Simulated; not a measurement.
**MoS₂: a line through an energy map**

One line of a two-coordinate grid on MoS₂ (R-3m, No. 166; 9 atoms in the cell): slide along a1 + a2 (5.429 Å) is varied, at opening across the cut = 0.7 Å.

The COD entry's cell or inner coordinates are ideal or old and differ from later refinements, so a difference from it is no clean test against experiment.

Program: an electronic-structure code. Level of theory: DFT PBE+D3(BJ), scalar-relativistic, plane waves, PAW. These are calculated values, not measurements.

41 further runs of the same task are left out: 41 set aside as unsound or not needed.

## Step 1: Starting point

The structure is trigonal, space group R-3m (No. 166). Conventional cell: a = 3.134 Å, b = 3.134 Å, c = 17.865 Å, α = 90.00°, β = 90.00°, γ = 120.00°. Around Mo (site symmetry -3m) lie 6 S at 2.42 Å. Around S (site symmetry 3m) lie 3 Mo at 2.42 Å.

As a file:

```
Mo S
1.0
     1.56712    0.90477    5.95499
    -1.56712    0.90477    5.95499
     0.00000   -1.80955    5.95499
Mo S
1 2
Direct
  0.00000 0.00000 0.00000
  0.75637 0.75637 0.75637
  0.24363 0.24363 0.24363
```

This cell was relaxed beforehand with the same method: volume 16.89 Å³/atom, gap on the mesh none (metal).

## Step 2: The scan

Rigid slide and opening across a plane, one cut a cell; the plane is (0 0 1) of the conventional cell, and the faces at the cut hold S and S.

The axes are (1) slide along a1 + a2 (5.429 Å): 12 values from 0.000 to 0.917, periodic; (2) opening across the cut: 7 values from −0.3 to 3.2 Å.

Nothing else is relaxed (rigid halves). Energies count from the perfect crystal. Points are written as (first, second).

## Step 3: Point (0.000, 0.7 Å)

input.yaml reads:

```yaml
crystal:
  lattice:
    - [-3.1342314962, 0.0, 0.0]
    - [-1.5671157481, -2.7143240971, 0.0]
    - [0.0, 0.0, 18.5649660053]
  atoms:
    - { symbol: Mo, position: [0.6666666667, 0.6666666667, 0.1603984668] }
    - { symbol: Mo, position: [1.0, 0.0, 0.8019281811] }
    - { symbol: Mo, position: [0.3333333333, 0.3333333333, 0.4811633239] }
    - { symbol: S, position: [0.6666666667, 0.6666666667, 0.8882496431] }
    - { symbol: S, position: [1.0, 0.0, 0.5674847859] }
    - { symbol: S, position: [0.3333333333, 0.3333333333, 0.2467199288] }
    - { symbol: S, position: [0.6666666667, 0.6666666667, 0.394841862] }
    - { symbol: S, position: [1.0, 0.0, 0.0740770048] }
    - { symbol: S, position: [0.3333333333, 0.3333333333, 0.7156067191] }
basis:
  ecutwfc: 420
kpoints:
  mp_grid: { grid: [14, 14, 3] }
hamiltonian:
  xc: pbe
  pseudopotentials: { kind: paw, paw: { folder: soft_1 } }
  dispersion: d3bj
scf:
  occupations: { method: gaussian, width: 0.15 }
output:
  forces: true
  stress: true
  eigenvalues: true
```

The run is started by

```console
$ dft run input.yaml --threads 4 --pin off --max-ram 8192MiB --backend cpu --events-out ev --progress --plain --runs-dir out
```

Standard output:

```text
Warning: RAYON_NUM_THREADS=4 ignored (pool sized by the plan → 4); use --threads N
Engine: dft, x86_64-unknown-linux-gnu
Pseudopotentials: kind: paw
Pseudopotential: Mo, paw, valence charge 14, recommended cutoff 420 eV (normal), <dir>
Pseudopotential: S, paw, valence charge 6, recommended cutoff 420 eV (normal), <dir>
Functional definition: PBE
  parameter kappa = 0.804
  parameter beta = 0.06672455060314922
  exchange = pbe_x(kappa = kappa, mu = beta*pi^2/3)
  correlation = pbe_c(beta = beta)
Crystal: 9 atoms, lattice volume = 157.938 Å³
Basis set: ecut = 420 eV, 3063 PW (Γ), exchange–correlation on 48×48×250 points (8 copies of the dense FFT grid, shifted against one another)
Bands: 48, of which v1, the nominal top of the filled ones, is band 39 counted from 1 (38 counted from 0)
Symmetry: 12 space group operations
Space group: P-3m1 (ITA 164), of the structure as read, at distance tolerance 5.4e-5 Å
k-points: 64 of 588
Non-local potential: Mo, projectors of the file, l = 0: 3, l = 1: 2, l = 2: 2, l = 3: 1
Non-local potential: S, projectors of the file, l = 0: 2, l = 1: 2, l = 2: 1
PAW form: soft (Blöchl's): semilocal exchange-correlation on the pseudo side does not see the compensation charge
PAW one-centre angular grid: Mo, 590 points (default); XC on 64 Gauss nodes
PAW one-centre angular grid: S, 110 points (default); XC on 64 Gauss nodes
Initial density: superposition of atomic densities (chi_scale 0.1, normalization cell, long waves kept (reshape's long-wave potential 0.09 eV rms))
Initial wavefunctions: pseudopotential atomic-orbital guess
Functional: x = pbe(κ = 0.804, μ = 0.2195149727645171), c = pbe(β = 0.06672455060314922)
SCF iter   1: F=—  HF=-20292.019588 eV  |F-HF|=—  |Δ(HF+E_count)|=         —  Δρ=5.93e-2  dr2=7.12e0  ethr=3.10e-3  ⟨swp⟩=8.1  Hψ=14111  notcnv=0
preconditioner: auto → Kerker (q_TF=auto, 2.426 Å⁻¹)  [metal: Δε(μ)=0.023 eV  Ē_g=7.857 eV  σ=0.150 eV  W_gap=0.09  n_scr=44 (ndim 8)  ℏωp=21.7 eV  f_vac=0.009  D(μ)=2.95/eV (n_scr^D=10)]
SCF iter   2: F=—  HF=-20290.564175 eV  |F-HF|=—  |Δ(HF+E_count)|=    1.46e0  Δρ=3.31e-2  dr2=2.47e0  ethr=3.10e-3  ⟨swp⟩=2.6  Hψ=5664  notcnv=0  defer=128
SCF iter   3: F=—  HF=-20289.877404 eV  |F-HF|=—  |Δ(HF+E_count)|=   6.87e-1  Δρ=7.04e-3  dr2=3.55e-1  ethr=3.10e-3  ⟨swp⟩=2.2  Hψ=4907  notcnv=0  defer=128
SCF iter   4: F=—  HF=-20289.833536 eV  |F-HF|=—  |Δ(HF+E_count)|=   4.39e-2  Δρ=3.14e-3  dr2=4.93e-2  ethr=4.55e-4  ⟨swp⟩=2.1  Hψ=4097  notcnv=0  defer=125
SCF iter   5: F=—  HF=-20289.831559 eV  |F-HF|=—  |Δ(HF+E_count)|=   1.98e-3  Δρ=2.00e-3  dr2=2.05e-2  ethr=6.32e-5  ⟨swp⟩=3.0  Hψ=6955  notcnv=0  defer=125
SCF iter   6: F=—  HF=-20289.830717 eV  |F-HF|=—  |Δ(HF+E_count)|=   8.42e-4  Δρ=4.04e-4  dr2=4.73e-3  ethr=2.62e-5  ⟨swp⟩=2.1  Hψ=4052  notcnv=0  defer=125
SCF iter   7: F=—  HF=-20289.830678 eV  |F-HF|=—  |Δ(HF+E_count)|=   3.84e-5  Δρ=2.88e-4  dr2=8.61e-4  ethr=6.06e-6  ⟨swp⟩=2.1  Hψ=3670  notcnv=0  defer=125
SCF iter   8: F=—  HF=-20289.830661 eV  |F-HF|=—  |Δ(HF+E_count)|=   1.71e-5  Δρ=9.24e-5  dr2=5.84e-5  ethr=1.10e-6  ⟨swp⟩=2.5  Hψ=4124  notcnv=0  defer=125
SCF iter   9: F=—  HF=-20289.830485 eV  |F-HF|=—  |Δ(HF+E_count)|=   1.76e-4  Δρ=2.40e-5  dr2=3.82e-6  ethr=7.49e-8  ⟨swp⟩=2.0  Hψ=4322  notcnv=0  defer=125
SCF iter  10: F=—  HF=-20289.830486 eV  |F-HF|=—  |Δ(HF+E_count)|=   1.30e-6  Δρ=7.34e-6  dr2=2.89e-7  ethr=4.90e-9  ⟨swp⟩=2.0  Hψ=4468  notcnv=0  defer=125
SCF iter  11: F=-20289.830486 eV  HF=-20289.830486 eV  |F-HF|=1.48e-8  |Δ(HF+E_count)|=   7.18e-8  Δρ=2.14e-6  dr2=3.19e-8  ethr=1.28e-10  ⟨swp⟩=12.4  Hψ=15010  notcnv=0
SCF 1 converged in 11 iterations: F = -20289.830486 eV  dr2 = 3.19e-8
SCF converged after 11 iterations
Free energy (F): -20289.830486 eV
Harris-Foulkes:  -20289.830486 eV  (|F-HF|=1.48e-8)
Internal energy: -20289.802364 eV  (E = F + TS)
E sigma→0 (E₀):  -20289.816425 eV
Entropy (-TS):   -0.028122 eV (-3.125 meV/atom)
Fermi energy:    11.347678 eV
--- Per-component energies (eV) ---
  E_band       = -445.413825
  E_kinetic    = 1903.568945
  E_local      = -6007.061432  (includes V_loc(G=0)·N_el)
  E_nonlocal   = 651.854349
  E_hartree    = 2349.550453
  E_xc         = -1063.012061
  E_vxc        = -1156.904225  (∫ρ·V_xc dr)
  E_paw        = -13286.137481  (= ΣΔE_a)
  E_vpaw       = -535.972917  (= ΣTr[D̂ρ^β])
  E_aug_tail   = 0.000135  (compensation charges beyond the density's cutoff)
  E_ewald      = -4834.660444
  E_disp       = -3.904829  (pairwise vdW)
  E_smearing   = -0.028122  (= −TS)
  E_closure    = 0.000000  (closes the sum)
  Σ components = -20289.830486   (vs F -20289.830486, Δ=0.00e0)
--- Forces (eV/Å), atoms counted from 1 ---
  atom   1  Mo    -0.00000000     0.00000000    -0.03136195
  atom   2  Mo     0.00000000    -0.00000000     0.03136195
  atom   3  Mo     0.00000000     0.00000000     0.00000000
  atom   4  S      0.00000000    -0.00000000     0.14600326
  atom   5  S      0.00000000    -0.00000000     0.00588248
  atom   6  S      0.00000000    -0.00000000     0.02427482
  atom   7  S      0.00000000     0.00000000    -0.00588248
  atom   8  S     -0.00000000     0.00000000    -0.14600326
  atom   9  S      0.00000000     0.00000000    -0.02427482
  max |Σ_I F_I| component: 4.63e-18 eV/Å
--- Stress (GPa, compression-positive) ---
        0.011544       0.000000       0.000000
        0.000000       0.011544      -0.000000
        0.000000      -0.000000      -0.503178
  P = ⅓ Tr σ = -0.1600 GPa (-1.600 kbar)
--- Band table (eV; the first three rows and the last of 64) ---
  k-point 0: bands = ["-50.3746", "-50.3746", "-50.3334", "-24.4620", "-24.4620", "-24.4264", "-24.3064", "-24.3064", "-24.3063", "-24.3063", "-24.2635", "-24.2635", "-3.8407", "-3.6550", "-3.5002", "-2.7123", "-2.5226", "-2.2237", "4.2509", "4.8762", "5.2078", "7.5767", "7.6352", "7.6352", "7.6424", "7.6424", "7.6753", "7.6753", "7.9594", "9.5736", "9.8183", "10.5240", "10.5240", "10.5267", "10.5267", "10.5624", "10.5624", "10.8458", "11.1015", "11.2451", "11.2451", "11.2991", "11.2991", "11.3901", "11.3901", "14.5456", "14.5456", "14.6338"]
  k-point 1: bands = ["-50.3746", "-50.3746", "-50.3334", "-24.4620", "-24.4620", "-24.4264", "-24.3064", "-24.3064", "-24.3063", "-24.3063", "-24.2635", "-24.2635", "-3.8291", "-3.6924", "-3.4640", "-2.7661", "-2.4535", "-2.2497", "4.3117", "4.6850", "5.3804", "7.3064", "7.6367", "7.6367", "7.6406", "7.6406", "7.6756", "7.6756", "8.3772", "9.1191", "10.1810", "10.5245", "10.5245", "10.5261", "10.5261", "10.5626", "10.5626", "10.7071", "11.1425", "11.2369", "11.2369", "11.3139", "11.3139", "11.3835", "11.3835", "14.5543", "14.5543", "14.6164"]
  k-point 2: bands = ["-50.3724", "-50.3724", "-50.3311", "-24.4577", "-24.4577", "-24.4221", "-24.3281", "-24.3281", "-24.3113", "-24.3113", "-24.2852", "-24.2684", "-3.7568", "-3.5727", "-3.4172", "-2.6746", "-2.4893", "-2.1994", "4.3584", "4.9700", "5.3031", "7.0208", "7.1899", "7.4039", "7.6819", "7.6909", "7.7249", "8.1686", "8.3529", "9.6543", "9.7959", "10.0059", "10.0398", "10.1630", "10.1985", "10.2226", "10.2647", "10.7057", "10.8274", "11.4541", "11.5372", "11.5786", "11.5883", "11.6744", "11.6943", "14.2994", "14.3509", "14.4510"]
  k-point 63: bands = ["-50.3237", "-50.3237", "-50.2824", "-24.6334", "-24.6334", "-24.5907", "-24.5683", "-24.5683", "-24.5256", "-24.3648", "-24.3648", "-24.3292", "-1.4975", "-1.4801", "-1.4522", "-1.3315", "-1.3183", "-1.2985", "5.2676", "5.3091", "5.3953", "5.5498", "5.6975", "5.7990", "6.0426", "6.1130", "6.1608", "6.7546", "6.9413", "7.1789", "7.3526", "7.4867", "7.5777", "7.8384", "7.9471", "8.1930", "11.3169", "11.4347", "11.6368", "11.8960", "12.0684", "12.1525", "12.5054", "12.5157", "12.5957", "14.0904", "14.2132", "14.4297"]
```

Wall time 5.4 s (4 threads of Intel Xeon 6975P-C (Granite Rapids), shared host); peak memory 0.74 GiB.

On the map this point reads 0.150 J/m².

## Step 4: Grid point (0.083, 0.7 Å)

input.yaml reads:

```yaml
crystal:
  lattice:
    - [-3.1342314962, 0.0, 0.0]
    - [-1.5671157481, -2.7143240971, 0.0]
    - [-0.391778937, -0.2261936748, 18.5649660053]
  atoms:
    - { symbol: Mo, position: [0.6533001278, 0.6533001278, 0.1603984668] }
    - { symbol: Mo, position: [0.9331726516, -0.0668273484, 0.8019281811] }
    - { symbol: Mo, position: [0.2932363897, 0.2932363897, 0.4811633239] }
    - { symbol: S, position: [0.5926458631, 0.5926458631, 0.8882496431] }
    - { symbol: S, position: [0.9527096012, -0.0472903988, 0.5674847859] }
    - { symbol: S, position: [0.3127733393, 0.3127733393, 0.2467199288] }
    - { symbol: S, position: [0.6337631782, 0.6337631782, 0.394841862] }
    - { symbol: S, position: [0.9938269163, -0.0061730837, 0.0740770048] }
    - { symbol: S, position: [0.2736994401, 0.2736994401, 0.7156067191] }
basis:
  ecutwfc: 420
kpoints:
  mp_grid: { grid: [14, 14, 3] }
hamiltonian:
  xc: pbe
  pseudopotentials: { kind: paw, paw: { folder: soft_1 } }
  dispersion: d3bj
scf:
  occupations: { method: gaussian, width: 0.15 }
output:
  forces: true
  stress: true
  eigenvalues: true
```

The run is started by

```console
$ dft run input.yaml --threads 4 --pin off --max-ram 8192MiB --backend cpu --events-out ev --progress --plain --runs-dir out
```

Standard output, cut to the lines that bear on the results:

```text
[...]
SCF converged after 9 iterations
Free energy (F): -20289.827305 eV
[...]
E sigma→0 (E₀):  -20289.813163 eV
Entropy (-TS):   -0.028284 eV (-3.143 meV/atom)
Fermi energy:    11.348980 eV
[...]
--- Forces (eV/Å), atoms counted from 1 ---
  atom   1  Mo     0.00647271     0.00373702    -0.03387193
  atom   2  Mo    -0.00647271    -0.00373702     0.03387193
  atom   3  Mo     0.00000000     0.00000000    -0.00000000
[...]
  atom   5  S     -0.00003465    -0.00002001     0.00590555
  atom   6  S     -0.00056056    -0.00032364     0.02535105
  atom   7  S      0.00003465     0.00002001    -0.00590555
  atom   8  S      0.00404314     0.00233431    -0.13536323
[...]
--- Stress (GPa, compression-positive) ---
        0.018078      -0.006051       0.051342
       -0.006051       0.025066       0.029642
        0.051342       0.029642      -0.474125
  P = ⅓ Tr σ = -0.1437 GPa (-1.437 kbar)
--- Band table (eV; the first three rows and the last of 162) ---
[...]
```

Run time: 11 s. Hardware: 4 threads of Intel Xeon 6975P-C (Granite Rapids), shared host; peak memory 1.1 GiB.

That is 0.156 J/m² from the zero.

## Step 5: Point (0.167, 0.7 Å)

input.yaml reads:

```yaml
crystal:
  lattice:
    - [-3.1342314962, 0.0, 0.0]
    - [-1.5671157481, -2.7143240971, 0.0]
    - [-0.7835578741, -0.4523873495, 18.5649660053]
  atoms:
    - { symbol: Mo, position: [0.6399335889, 0.6399335889, 0.1603984668] }
    - { symbol: Mo, position: [0.8663453032, -0.1336546968, 0.8019281811] }
    - { symbol: Mo, position: [0.253139446, 0.253139446, 0.4811633239] }
    - { symbol: S, position: [0.5186250595, 0.5186250595, 0.8882496431] }
    - { symbol: S, position: [0.9054192023, -0.0945807977, 0.5674847859] }
    - { symbol: S, position: [0.2922133452, 0.2922133452, 0.2467199288] }
    - { symbol: S, position: [0.6008596897, 0.6008596897, 0.394841862] }
    - { symbol: S, position: [0.9876538325, -0.0123461675, 0.0740770048] }
    - { symbol: S, position: [0.2140655468, 0.2140655468, 0.7156067191] }
basis:
  ecutwfc: 420
kpoints:
  mp_grid: { grid: [14, 14, 3] }
hamiltonian:
  xc: pbe
  pseudopotentials: { kind: paw, paw: { folder: soft_1 } }
  dispersion: d3bj
scf:
  occupations: { method: gaussian, width: 0.15 }
output:
  forces: true
  stress: true
  eigenvalues: true
```

The run is started by

```console
$ dft run input.yaml --threads 4 --pin off --max-ram 8192MiB --backend cpu --events-out ev --progress --plain --runs-dir out
```

Standard output, cut to the lines that bear on the results:

```text
[...]
SCF converged after 8 iterations
Free energy (F): -20289.822500 eV
[...]
E sigma→0 (E₀):  -20289.808216 eV
Entropy (-TS):   -0.028569 eV (-3.174 meV/atom)
Fermi energy:    11.351343 eV
[...]
--- Forces (eV/Å), atoms counted from 1 ---
  atom   1  Mo     0.00540345     0.00311968    -0.04009333
  atom   2  Mo    -0.00540345    -0.00311968     0.04009333
  atom   3  Mo    -0.00000000     0.00000000    -0.00000000
[...]
  atom   5  S      0.00005914     0.00003415     0.00596785
  atom   6  S     -0.00049844    -0.00028777     0.02758124
  atom   7  S     -0.00005914    -0.00003415    -0.00596785
  atom   8  S      0.00183548     0.00105972    -0.11826207
[...]
--- Stress (GPa, compression-positive) ---
        0.033762      -0.017066       0.036958
       -0.017066       0.053468       0.021338
        0.036958       0.021338      -0.437986
  P = ⅓ Tr σ = -0.1169 GPa (-1.169 kbar)
--- Band table (eV; the first three rows and the last of 162) ---
[...]
```

Run time: 10 s. Hardware: 4 threads of Intel Xeon 6975P-C (Granite Rapids), shared host; peak memory 1.1 GiB.

On the map this point reads 0.166 J/m².

[end of part 1 of 3]
